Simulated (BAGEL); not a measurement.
# CH3Br (SMILES CBr) at HF/6-31G(d) (density fitting with qzvpp-jkfit, spherical functions)

What is the vertical singlet–triplet gap of CH3Br at HF/6-31G* (density fitting with qzvpp-jkfit, spherical functions)? 

Program for the calculation: BAGEL 1.2.2.

8 further runs of the same task are left out: 4 that didn't finish, 4 set aside as unsound or not needed.

**Experimental background.**

NIST CCCBDB quotes, for the gas: dipole moment 1.81 D.

The results are compared with them further down.

**1. The molecule**

CH3Br has 5 atoms, charge 0, and is taken as a singlet. SMILES: `CBr`. The shape is that of a PBE0-D4/def2-TZVP optimisation.

Bond lengths: C1–Br2 1.933 Å, C1–H3 1.086 Å, C1–H4 1.086 Å, C1–H5 1.086 Å. Angles: Br2–C1–H3 108.0°, Br2–C1–H4 108.0°, Br2–C1–H5 108.0°, H3–C1–H4 110.9°, H3–C1–H5 110.9°, H4–C1–H5 110.9°.

**2. The energy at HF/6-31G(d) (density fitting with qzvpp-jkfit, spherical functions)**

Input file job.json:

```json
{ "bagel" : [

{
  "title" : "molecule",
  "basis" : "6-31gs.json",
  "df_basis" : "qzvpp-jkfit",
  "angstrom" : true,
  "geometry" : [
    { "atom" : "C", "xyz" : [      -0.106300,       0.123600,       0.088400 ] },
    { "atom" : "Br", "xyz" : [       1.001100,      -1.164400,      -0.833200 ] },
    { "atom" : "H", "xyz" : [       0.516500,       0.973700,       0.351300 ] },
    { "atom" : "H", "xyz" : [      -0.506300,      -0.354100,       0.978000 ] },
    { "atom" : "H", "xyz" : [      -0.905000,       0.421200,      -0.584500 ] }
  ]
},

{
  "title" : "hf"
},

{
  "title" : "print",
  "file" : "orbitals.molden",
  "orbitals" : true
}

]}
```

The basis set 6-31G* is read from a file made from the Basis Set Exchange's data (not shown).

On the command line:

```console
$ BAGEL_NUM_THREADS=1 BAGEL job.json > job.out
```

The log of the run:

```text
* using 1 threads per process

  ===============================================================
  ===============================================================

  *** Geometry ***

  { "atom" : "C", "xyz" : [     -0.200878,      0.233570,      0.167052 ] },
  { "atom" : "Br", "xyz" : [      1.891805,     -2.200397,     -1.574520 ] },
  { "atom" : "H", "xyz" : [      0.976044,      1.840026,      0.663861 ] },
  { "atom" : "H", "xyz" : [     -0.956768,     -0.669152,      1.848152 ] },
  { "atom" : "H", "xyz" : [     -1.710202,      0.795953,     -1.104545 ] },

  Number of auxiliary basis functions:      395

  Since a DF basis is specified, we compute 2- and 3-index integrals:
    o Being stored without compression. Storage requirement is 0.009 GB

  Number of basis functions:       52
  Number of electrons      :       44

    * METHOD: MOLECULE                             0.14

  *** RHF ***

  === Nuclear Repulsion ===
    89.4597432138

      * DIIS with orbital gradients will be used.

  === RHF iteration (6-31gs.json) ===
      0      -2611.68554378          0.01015525           0.03
      1      -2611.71145409          0.00281861           0.03
      2      -2611.71313823          0.00121118           0.03
      3      -2611.71334596          0.00014451           0.03
      4      -2611.71335539          0.00004061           0.03
      5      -2611.71335642          0.00001331           0.03
      6      -2611.71335650          0.00000465           0.03
      7      -2611.71335651          0.00000116           0.03
      8      -2611.71335651          0.00000020           0.03
      9      -2611.71335651          0.00000004           0.03
     10      -2611.71335651          0.00000001           0.03
     11      -2611.71335651          0.00000000           0.03
    * SCF iteration converged.

    * Permanent dipole moment:
           (    0.495336,    -0.576113,    -0.412232) a.u.

    * METHOD: HF                                   0.46

    * METHOD: PRINT                                0.01

  ===============================================================
```

It took 0.75 s on 1 thread of Arm Neoverse V1, shared host.

**3. The triplet, same level**

Input file job.json:

```json
{ "bagel": [

{
  "title": "molecule",
  "basis": "6-31gs.json",
  "df_basis": "qzvpp-jkfit",
  "angstrom": true,
  "geometry": [
    { "atom": "C", "xyz": [      -0.106300,       0.123600,       0.088400 ] },
    { "atom": "Br", "xyz": [       1.001100,      -1.164400,      -0.833200 ] },
    { "atom": "H", "xyz": [       0.516500,       0.973700,       0.351300 ] },
    { "atom": "H", "xyz": [      -0.506300,      -0.354100,       0.978000 ] },
    { "atom": "H", "xyz": [      -0.905000,       0.421200,      -0.584500 ] }
  ]
},

{
  "title": "uhf",
  "nopen": 2
},

{
  "title": "print",
  "file": "orbitals.molden",
  "orbitals": true
}

]}
```

The basis set 6-31G* is read from a file made from the Basis Set Exchange's data (not shown).

On the command line:

```console
$ BAGEL_NUM_THREADS=1 BAGEL job.json > job.out
```

The log of the run:

```text
* using 1 threads per process

  ===============================================================
  ===============================================================

  *** Geometry ***

  { "atom" : "C", "xyz" : [     -0.200878,      0.233570,      0.167052 ] },
  { "atom" : "Br", "xyz" : [      1.891805,     -2.200397,     -1.574520 ] },
  { "atom" : "H", "xyz" : [      0.976044,      1.840026,      0.663861 ] },
  { "atom" : "H", "xyz" : [     -0.956768,     -0.669152,      1.848152 ] },
  { "atom" : "H", "xyz" : [     -1.710202,      0.795953,     -1.104545 ] },

  Number of auxiliary basis functions:      395

  Since a DF basis is specified, we compute 2- and 3-index integrals:
    o Being stored without compression. Storage requirement is 0.009 GB

  Number of basis functions:       52
  Number of electrons      :       44

    * METHOD: MOLECULE                             0.14

  *** Open-shell HF ***

  === Nuclear Repulsion ===
    89.4597432138

      * DIIS with orbital gradients will be used.

  === UHF iteration (6-31gs.json) ===
      0      -2611.43805462          0.02378939           0.05
      1      -2611.48868042          0.00849035           0.05
      2      -2611.49941194          0.00448295           0.05
      3      -2611.50223665          0.00187783           0.05
      4      -2611.50384603          0.00040780           0.05
      5      -2611.50396034          0.00012903           0.05
      6      -2611.50397827          0.00005841           0.05
      7      -2611.50398529          0.00002562           0.05
      8      -2611.50398733          0.00000775           0.05
      9      -2611.50398752          0.00000298           0.05
     10      -2611.50398754          0.00000167           0.05
     11      -2611.50398755          0.00000038           0.05
     12      -2611.50398755          0.00000017           0.05
     13      -2611.50398755          0.00000008           0.05
     14      -2611.50398755          0.00000005           0.05
     15      -2611.50398755          0.00000002           0.05
[... 13 lines of this table left out ...]
     29      -2611.50398755          0.00000001           0.05
     30      -2611.50398755          0.00000001           0.05
     31      -2611.50398755          0.00000001           0.05
     32      -2611.50398755          0.00000001           0.05
     33      -2611.50398755          0.00000001           0.05
     34      -2611.50398755          0.00000001           0.05
     35      -2611.50398755          0.00000001           0.05
     36      -2611.50398755          0.00000001           0.05
    * SCF iteration converged.

    * S^2 (UHF) is 2.0153

    * Permanent dipole moment:
           (    0.088066,    -0.109934,    -0.087505) a.u.

    * METHOD: UHF                                  2.06

    * METHOD: PRINT                                0.01

  ===============================================================
```

Run time: 2.3 s. Hardware: 1 thread of Arm Neoverse V1, shared host.

**4. Results**

At HF/6-31G* (density fitting with qzvpp-jkfit, spherical functions):

| quantity | value |
| --- | --- |
| singlet: total energy | -2611.71336 Eh |
| singlet: dipole moment | 2.20 D |
| singlet: HOMO energy | -10.90 eV |
| singlet: LUMO energy | 4.22 eV |
| singlet: HOMO–LUMO gap | 15.12 eV |
| triplet: total energy | -2611.50399 Eh |
| triplet: dipole moment | 0.42 D |
| triplet: ⟨S²⟩ | 2.015 |
| vertical energy of the triplet above the singlet | 5.697 eV |

What this shows: At this shape the triplet lies 5.70 eV (131 kcal/mol) above the singlet. At HF/6-31G*: The measured dipole moment is 1.81 D (NIST CCCBDB); the computed value is 0.39 D (21 %) too high.
